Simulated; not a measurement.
# TiSiIr: from a guess to a relaxed structure, part 2 of 2

The task: take a trial cell of TiSiIr to zero force and stress.

DFT PBE, scalar-relativistic, plane waves, PAW.

## Step 4: Final relaxation

Contents of input.yaml:

```yaml
crystal:
  lattice:
    - [6.26124239, 0.0, 0.0]
    - [0.0, 3.85645509, 0.0]
    - [0.0, 0.0, 7.20684576]
  atoms:
    - { symbol: Ti, position: [0.52309212, 0.25, 0.18003345] }
    - { symbol: Ti, position: [0.02309212, 0.25, 0.31996655] }
    - { symbol: Ti, position: [0.47690788, 0.75, 0.81996655] }
    - { symbol: Ti, position: [0.97690788, 0.75, 0.68003345] }
    - { symbol: Si, position: [0.27260632, 0.25, 0.62344623] }
    - { symbol: Si, position: [0.77260632, 0.25, 0.87655377] }
    - { symbol: Si, position: [0.72739368, 0.75, 0.37655377] }
    - { symbol: Si, position: [0.22739368, 0.75, 0.12344623] }
    - { symbol: Ir, position: [0.65637099, 0.25, 0.56223184] }
    - { symbol: Ir, position: [0.15637099, 0.25, 0.93776816] }
    - { symbol: Ir, position: [0.34362901, 0.75, 0.43776816] }
    - { symbol: Ir, position: [0.84362901, 0.75, 0.06223184] }
basis:
  ecutwfc: 420
kpoints:
  mp_grid: { grid: [6, 10, 6] }
hamiltonian:
  xc: pbe
scf:
  occupations: { method: gaussian, width: 0.1 }
output:
  forces: true
  stress: true
  eigenvalues: true
  write_density: true
  write_potential: true
  elf: true
  volumetric_format: npy
relax:
  adjacent_minimum: "off"
  f_tol: 0.01
  max_steps: 80
  cell: { stress_tol: 0.05 }
```

Started as:

```sh
$ dft run input.yaml --threads 1 --pin off --max-ram 2560MiB --backend cpu --events-out ev --progress --plain --runs-dir out
```

Log:

```text
Warning: RAYON_NUM_THREADS=1 ignored (pool sized by the plan → 1); use --threads N
Engine: dft, aarch64-unknown-linux-gnu
Pseudopotentials: kind: paw
Pseudopotential: Ti, paw, valence charge 12, recommended cutoff 420 eV (normal), Ti.paw
Pseudopotential: Si, paw, valence charge 4, recommended cutoff 420 eV (normal), Si.paw
Pseudopotential: Ir, paw, valence charge 17, recommended cutoff 420 eV (normal), Ir.paw
Functional definition: PBE
  parameter kappa = 0.804
  parameter beta = 0.06672455060314922
  exchange = pbe_x(kappa = kappa, mu = beta*pi^2/3)
  correlation = pbe_c(beta = beta)
Crystal: 12 atoms, lattice volume = 174.018 Å³
Basis set: ecut = 420 eV, 3401 PW (Γ), exchange–correlation on 90×54×100 points (8 copies of the dense FFT grid, shifted against one another)
Bands: 80, of which v1, the nominal top of the filled ones, is band 66 counted from 1 (65 counted from 0)
Symmetry: 8 space group operations
Space group: Pnma (ITA 62), of the structure as read, at distance tolerance 5.6e-5 Å
k-points: 96 of 360
Non-local potential: Ti, projectors of the file, l = 0: 3, l = 1: 2, l = 2: 3, l = 3: 1
Non-local potential: Si, projectors of the file, l = 0: 2, l = 1: 2, l = 2: 2
Non-local potential: Ir, projectors of the file, l = 0: 3, l = 1: 2, l = 2: 2, l = 3: 1
PAW form: soft (Blöchl's): semilocal exchange-correlation on the pseudo side does not see the compensation charge
PAW one-centre angular grid: Ti, 590 points (default); XC on 64 Gauss nodes
PAW one-centre angular grid: Si, 110 points (default); XC on 64 Gauss nodes
PAW one-centre angular grid: Ir, 590 points (default); XC on 64 Gauss nodes
Initial density: superposition of atomic densities (neutral atoms: chi_scale 0, normalization atom), corrected by the library's trained network
Initial wavefunctions: pseudopotential atomic-orbital guess
Functional: x = pbe(κ = 0.804, μ = 0.2195149727645171), c = pbe(β = 0.06672455060314922)
SCF iter   1: F=—  HF=-60295.122660 eV  |F-HF|=—  |Δ(HF+E_count)|=         —  Δρ=5.14e-3  dr2=3.26e-2  ethr=1.77e-3  ⟨swp⟩=5.7  Hψ=26291  notcnv=0
preconditioner: auto → Kerker (q_TF=auto, 2.605 Å⁻¹)  [metal: Δε(μ)=0.007 eV  Ē_g=5.415 eV  σ=0.100 eV  W_gap=0.04  n_scr=54 (ndim 8)  ℏωp=23.2 eV  f_vac=0.000  D(μ)=9.75/eV (n_scr^D=90)]
SCF iter   2: F=—  HF=-60295.121576 eV  |F-HF|=—  |Δ(HF+E_count)|=   1.08e-3  Δρ=2.60e-3  dr2=8.01e-3  ethr=2.47e-5  ⟨swp⟩=2.0  Hψ=11740  notcnv=0
SCF iter   3: F=—  HF=-60295.121189 eV  |F-HF|=—  |Δ(HF+E_count)|=   3.87e-4  Δρ=5.90e-4  dr2=5.96e-4  ethr=6.07e-6  ⟨swp⟩=2.7  Hψ=12152  notcnv=0
SCF iter   4: F=—  HF=-60295.121132 eV  |F-HF|=—  |Δ(HF+E_count)|=   5.75e-5  Δρ=1.71e-4  dr2=6.32e-5  ethr=4.52e-7  ⟨swp⟩=2.0  Hψ=9786  notcnv=0
SCF iter   5: F=—  HF=-60295.121012 eV  |F-HF|=—  |Δ(HF+E_count)|=   1.20e-4  Δρ=4.46e-5  dr2=3.66e-6  ethr=4.79e-8  ⟨swp⟩=2.0  Hψ=10345  notcnv=0
SCF iter   6: F=—  HF=-60295.121012 eV  |F-HF|=—  |Δ(HF+E_count)|=   3.25e-7  Δρ=9.46e-6  dr2=2.10e-7  ethr=2.77e-9  ⟨swp⟩=2.0  Hψ=10285  notcnv=0
SCF iter   7: F=-60295.121012 eV  HF=-60295.121012 eV  |F-HF|=8.46e-9  |Δ(HF+E_count)|=   1.74e-8  Δρ=2.48e-6  dr2=1.24e-8  ethr=7.58e-11  ⟨swp⟩=12.1  Hψ=45833  notcnv=0
SCF 1 converged in 7 iterations: F = -60295.121012 eV  dr2 = 1.24e-8
relax step   1: F+E_penalty+E_count = -60295.12101169 eV  Δ(F+E_penalty+E_count) = +0.000e0 eV  max|allowed force component| = 1.013e-1 eV/Å  Δτ_max = 0.0000 Å  P = +2.825 GPa  Ω = 174.018 Å³  (7 SCF iters, dr2 threshold 1.00e-7 eV, accepted)
[... from here on, the SCF cycles and remarks between the steps are left out ...]
relax step   2: F+E_penalty+E_count = -60295.13553628 eV  Δ(F+E_penalty+E_count) = -1.452e-2 eV  max|allowed force component| = 4.749e-2 eV/Å  Δτ_max = 0.0081 Å  P = -1.379 GPa  Ω = 177.337 Å³  energy of the carried Pulay correction = -9.321e-4 eV  (6 SCF iters, dr2 threshold 1.20e-6 eV, accepted)
relax step   3: F+E_penalty+E_count = -60295.14167099 eV  Δ(F+E_penalty+E_count) = -6.135e-3 eV  max|allowed force component| = 2.177e-2 eV/Å  Δτ_max = 0.0086 Å  P = -0.075 GPa  Ω = 176.206 Å³  energy of the carried Pulay correction = -6.164e-4 eV  (6 SCF iters, dr2 threshold 1.20e-6 eV, accepted)
relax step   4: F+E_penalty+E_count = -60295.14195282 eV  Δ(F+E_penalty+E_count) = -2.818e-4 eV  max|allowed force component| = 1.030e-2 eV/Å  Δτ_max = 0.0031 Å  P = +0.039 GPa  Ω = 176.119 Å³  energy of the carried Pulay correction = -5.920e-4 eV  (6 SCF iters, dr2 threshold 6.55e-8 eV, accepted)
relax step   5: F+E_penalty+E_count = -60295.14193957 eV  Δ(F+E_penalty+E_count) = +1.325e-5 eV  max|allowed force component| = 1.272e-2 eV/Å  Δτ_max = 0.0017 Å  P = -0.010 GPa  Ω = 176.141 Å³  energy of the carried Pulay correction = -5.983e-4 eV  (6 SCF iters, rejected (line search))
relax step   6: F+E_penalty+E_count = -60295.14197789 eV  Δ(F+E_penalty+E_count) = -2.507e-5 eV  max|allowed force component| = 1.216e-4 eV/Å  Δτ_max = 0.0008 Å  P = +0.000 GPa  Ω = 176.142 Å³  energy of the carried Pulay correction = -5.985e-4 eV  (6 SCF iters, accepted)
relax step   7: F+E_penalty+E_count = -60295.14255777 eV  Δ(F+E_penalty+E_count) = -5.799e-4 eV  max|allowed force component| = 1.265e-4 eV/Å  Δτ_max = 0.0000 Å  P = -0.002 GPa  Ω = 176.142 Å³  stress off target by 2.15e-3 GPa  SCF on the basis re-selected at this cell (its energy is not comparable with the rows above)  (8 SCF iters)
basis re-selected at this cell: Δ(F+E_penalty+E_count) = -5.799e-4 eV, ΔP = -0.002 GPa vs the last step (what re-selecting the basis moved, of the pressure what is left beyond the Pulay correction that the steps carried, after the strain that the cell walked since its last selection, with what the two solves' SCF thresholds leave and, on support functions, any second-order correction that the steps lacked; it is no measure of the basis error at this ecutwfc). This SCF's stress stands 2.15e-3 GPa from its target on what of the cell is left free (relax.cell.stress_tol is 5.00e-2 GPa) and its largest allowed force component is 1.26e-4 eV/Å (relax.f_tol is 1.00e-2 eV/Å): within both
SCF converged after 8 iterations
Free energy (F): -60295.142558 eV
Harris-Foulkes:  -60295.142558 eV  (|F-HF|=1.46e-11)
Internal energy: -60295.092667 eV  (E = F + TS)
E sigma→0 (E₀):  -60295.117612 eV
Entropy (-TS):   -0.049891 eV (-4.158 meV/atom)
Fermi energy:    16.877002 eV
--- Per-component energies (eV) ---
  E_band       = -1222.033087
  E_kinetic    = 3758.191585
  E_local      = -9655.211480  (includes V_loc(G=0)·N_el)
  E_nonlocal   = 419.157496
  E_hartree    = 3882.701042
  E_xc         = -1694.412592
  E_vxc        = -1891.236096  (∫ρ·V_xc dr)
  E_paw        = -43133.625107  (= ΣΔE_a)
  E_vpaw       = -1618.337418  (= ΣTr[D̂ρ^β])
  E_aug_tail   = 0.000742  (compensation charges beyond the density's cutoff)
  E_ewald      = -13871.894352
  E_smearing   = -0.049891  (= −TS)
  E_closure    = 0.000000  (closes the sum)
  Σ components = -60295.142558   (vs F -60295.142558, Δ=0.00e0)
--- Forces (eV/Å), atoms counted from 1 ---
  atom   1  Ti    -0.00009642    -0.00000000     0.00012648
  atom   2  Ti    -0.00009642     0.00000000    -0.00012648
  atom   3  Ti     0.00009642     0.00000000    -0.00012648
  atom   4  Ti     0.00009642    -0.00000000     0.00012648
  atom   5  Si    -0.00008420    -0.00000000    -0.00001155
  atom   6  Si    -0.00008420    -0.00000000     0.00001155
  atom   7  Si     0.00008420     0.00000000     0.00001155
  atom   8  Si     0.00008420     0.00000000    -0.00001155
  atom   9  Ir    -0.00010873     0.00000000    -0.00002716
  atom  10  Ir    -0.00010873     0.00000000     0.00002716
  atom  11  Ir     0.00010873    -0.00000000     0.00002716
  atom  12  Ir     0.00010873    -0.00000000    -0.00002716
  max |Σ_I F_I| component: 0.00e0 eV/Å
--- Stress (GPa, compression-positive) ---
       -0.002095       0.000000       0.000000
        0.000000      -0.002153       0.000000
        0.000000       0.000000      -0.001379
  P = ⅓ Tr σ = -0.0019 GPa (-0.019 kbar)
--- Band table (eV; the first three rows and the last of 96) ---
  k-point 0: bands = ["-75.3873", "-75.3872", "-75.3784", "-75.3783", "-40.3060", "-40.2976", "-40.2965", "-40.2873", "-32.3561", "-32.3535", "-32.3504", "-32.3482", "-32.3225", "-32.3222", "-32.3120", "-32.3112", "-32.2279", "-32.2266", "-32.2252", "-32.2250", "-16.6342", "-16.6173", "-16.5937", "-16.5835", "-16.5606", "-16.5500", "-16.5496", "-16.5491", "-16.5376", "-16.5159", "-16.4714", "-16.4687", "5.4814", "7.5371", "7.7184", "7.8398", "10.6512", "10.8500", "11.2026", "11.3186", "11.5147", "11.6927", "11.8056", "11.8806", "12.2492", "12.4200", "12.5736", "12.7491", "13.2383", "13.5399", "13.6093", "13.7597", "13.8096", "14.0227", "14.0591", "14.7075", "14.7358", "15.0510", "15.1424", "15.1807", "15.8979", "15.9499", "16.1741", "16.3675", "16.6935", "16.9527", "17.1390", "17.4001", "17.5322", "17.6036", "17.8026", "18.1541", "18.1886", "18.3507", "18.5616", "18.5815", "18.6412", "18.8017", "18.9618", "19.3116"]
[... 3 lines left out ...]
--- Relaxed structure (6 steps of the walk, 5 accepted, 1 SCFs on fresh bases) ---
  F+E_penalty+E_count = -60295.14255777 eV   max|allowed force component| = 1.265e-4 eV/Å   (the final SCF, on the basis selected at the relaxed cell)
  cell:  # Å, volume = 176.1422 Å³
    - [6.274478236784115, 2.22741076732459e-33, 1.2959480087059956e-33]
    - [1.3719176263125253e-33, 3.8752593916979023, 1.9955166176491055e-34]
    - [1.491668399012939e-33, 3.7291709975323476e-34, 7.244111210754321]
  atoms:
    - { symbol: Ti, position: [0.5230929765728556, 0.25000000000000006, 0.17975808046935465] }
    - { symbol: Ti, position: [0.023092976572855365, 0.25000000000000006, 0.3202419195306454] }
    - { symbol: Ti, position: [0.4769070234271447, 0.7500000000000001, 0.8202419195306454] }
    - { symbol: Ti, position: [0.9769070234271449, 0.7500000000000001, 0.6797580804693546] }
    - { symbol: Si, position: [0.271734412632297, 0.25000000000000006, 0.6241064451611411] }
    - { symbol: Si, position: [0.771734412632297, 0.25000000000000006, 0.8758935548388589] }
    - { symbol: Si, position: [0.7282655873677031, 0.7500000000000001, 0.3758935548388587] }
    - { symbol: Si, position: [0.22826558736770308, 0.7500000000000001, 0.12410644516114125] }
    - { symbol: Ir, position: [0.6564964274851784, 0.25000000000000006, 0.5611851190043087] }
    - { symbol: Ir, position: [0.15649642748517842, 0.25000000000000006, 0.9388148809956913] }
    - { symbol: Ir, position: [0.3435035725148216, 0.7500000000000001, 0.4388148809956914] }
    - { symbol: Ir, position: [0.8435035725148219, 0.7500000000000001, 0.061185119004308564] }
```

Wall time 11 min (1 thread of Arm Neoverse V2, shared host); peak memory 1.1 GiB.

Relaxation path:

| step | E - E(step 1) (eV/cell) | largest force component (eV/Å) | pressure (GPa) | volume (Å³) |
| --- | --- | --- | --- | --- |
| 1 | 0.0000 | 0.1013 | 2.83 | 174.02 |
| 2 | -0.0145 | 0.0475 | -1.38 | 177.34 |
| 3 | -0.0207 | 0.0218 | -0.07 | 176.21 |
| 4 | -0.0209 | 0.0103 | 0.04 | 176.12 |
| 5 | -0.0209 | 0.0127 | -0.01 | 176.14 |
| 6 | -0.0210 | 0.0001 | 0.00 | 176.14 |
| 7 | -0.0215 | 0.0001 | 0.00 | 176.14 |

Step 1 is the start. Step 7 repeats the geometry before it on a plane-wave basis chosen anew for that cell, so its energy need not be comparable with the rows above. Step 5 was tried and not accepted.

|  | before | after | change |
| --- | --- | --- | --- |
| a (Å) | 6.261 | 6.274 | +0.2 % |
| b (Å) | 3.856 | 3.875 | +0.5 % |
| c (Å) | 7.207 | 7.244 | +0.5 % |
| volume (Å³/atom) | 14.50 | 14.68 | +1.2 % |
| shortest distance (Å) | 2.379 | 2.392 | +0.5 % |
| space group (0.01 Å) | Pnma | Pnma | same |

The run keeps the 8 symmetry operations of the start, so it could not have lowered the symmetry.

Density in a lattice plane of the grid's cell (edges 6.27 and 7.24 Å, at 0.250 of the third edge), which holds Ti and Si and Ir.

Ten even steps from ' ' (0.10 e/Å³) to '@' (9.57 e/Å³):
```
  --%%@@%%++..                          
  --##%%##==..                          
  ..::==--..                            
                                        
                                        
                                        
                      ..::==--..        
                      --##%%%%==..      
                      --%%@@%%++..      
                      ::++##**::        
                        ..::..          
----..                                ..
@@@@==                              ..++
@@@@++..                            ..++
====::            ::++==::            ::
                ..++@@@@++..            
                ..++@@%%==              
                  ..----..              
    ..::..                              
  ::++##**::                            
```
Columns run along the first of these edges and rows up along the second, over one cell in 20 and 20 even steps from the bottom left corner. Atoms in the plane (fractional): Ti at (0.52, 0.18), Ti at (0.02, 0.32), Si at (0.27, 0.62), Si at (0.77, 0.88), Ir at (0.66, 0.56), Ir at (0.16, 0.94).

ELF in the same plane.

Ten even steps from ' ' (0.06) to '@' (0.70):
```
==%%%%==##@@++======--**@@@@##--::++##++
==##@@##@@@@++====----**@@%%====::--%%##
==++##%%##++======::--**@@%%==------%%%%
++----====++****==::--++%%@@%%**++**####
====++##%%@@@@%%**======++##%%@@@@%%**==
--++%%@@%%**++**####++------==++****==::
--**@@%%----::--%%%%==++##%%%%++====--::
--**@@%%==--::--%%##==##@@##@@@@++====--
--**@@@@##----++##++==%%%%==##@@++======
..::++##%%##**++++==--##@@@@@@##======::
::::..::==++==--------==++**++======::..
%%%%++  ..::--::::::--============::::**
::--%%--  ..::....  ..::--++++++--  ++%%
  ..%%==  ....      ----....::--..  ++##
%%%%##::  ....  ..##%%%%##::  ....  ..##
----....::--..  ++##..::%%==  ....    ..
..::--==++++--  ++%%::--%%--  ..::....  
--============::::**%%%%++  ..::--::::::
--==++**++======::..::..  ::==++==------
--##@@@@@@%%======::..::++%%%%##****++==
```
Columns run along the first of these edges and rows up along the second, over one cell in 20 and 20 even steps from the bottom left corner. Atoms in the plane (fractional): Ti at (0.52, 0.18), Ti at (0.02, 0.32), Si at (0.27, 0.62), Si at (0.77, 0.88), Ir at (0.66, 0.56), Ir at (0.16, 0.94).

Both are smooth fields of the valence electrons: close to the nuclei they are not physical.

Maxima of ELF outside the ion cores: 0.74 beside Si, off the lines to its neighbours, 1.0 Å from Si; 0.72 on the Si–Ir line, 0.9 Å from Si.

## Step 5: Results

This closing draws on all 2 parts. Changes of volume or cell count from the first structure of part 1.

```
                              quantity                                                                      value
symmetry at the end (tolerance 0.05 Å)                                                  space group Pnma (No. 62)
                     conventional cell  a = 6.274 Å, b = 3.875 Å, c = 7.244 Å, α = 90.00°, β = 90.00°, γ = 90.00°
                                volume                                                              14.68 Å³/atom
              energy over the elements                                                              -1.00 eV/atom
                       gap on the mesh                                                               none (metal)
```

What this shows: The space group Pnma (No. 62) is kept, and the volume per atom grows by 1.2 % from the first guess. A negative formation energy is needed for stability but isn't enough; other structures and compounds were not set against it here. No finished test with a distortion of lower symmetry is shown, so the end may be a saddle point. Spin-orbit coupling is left out for Ir. Other magnetic orders were not searched.
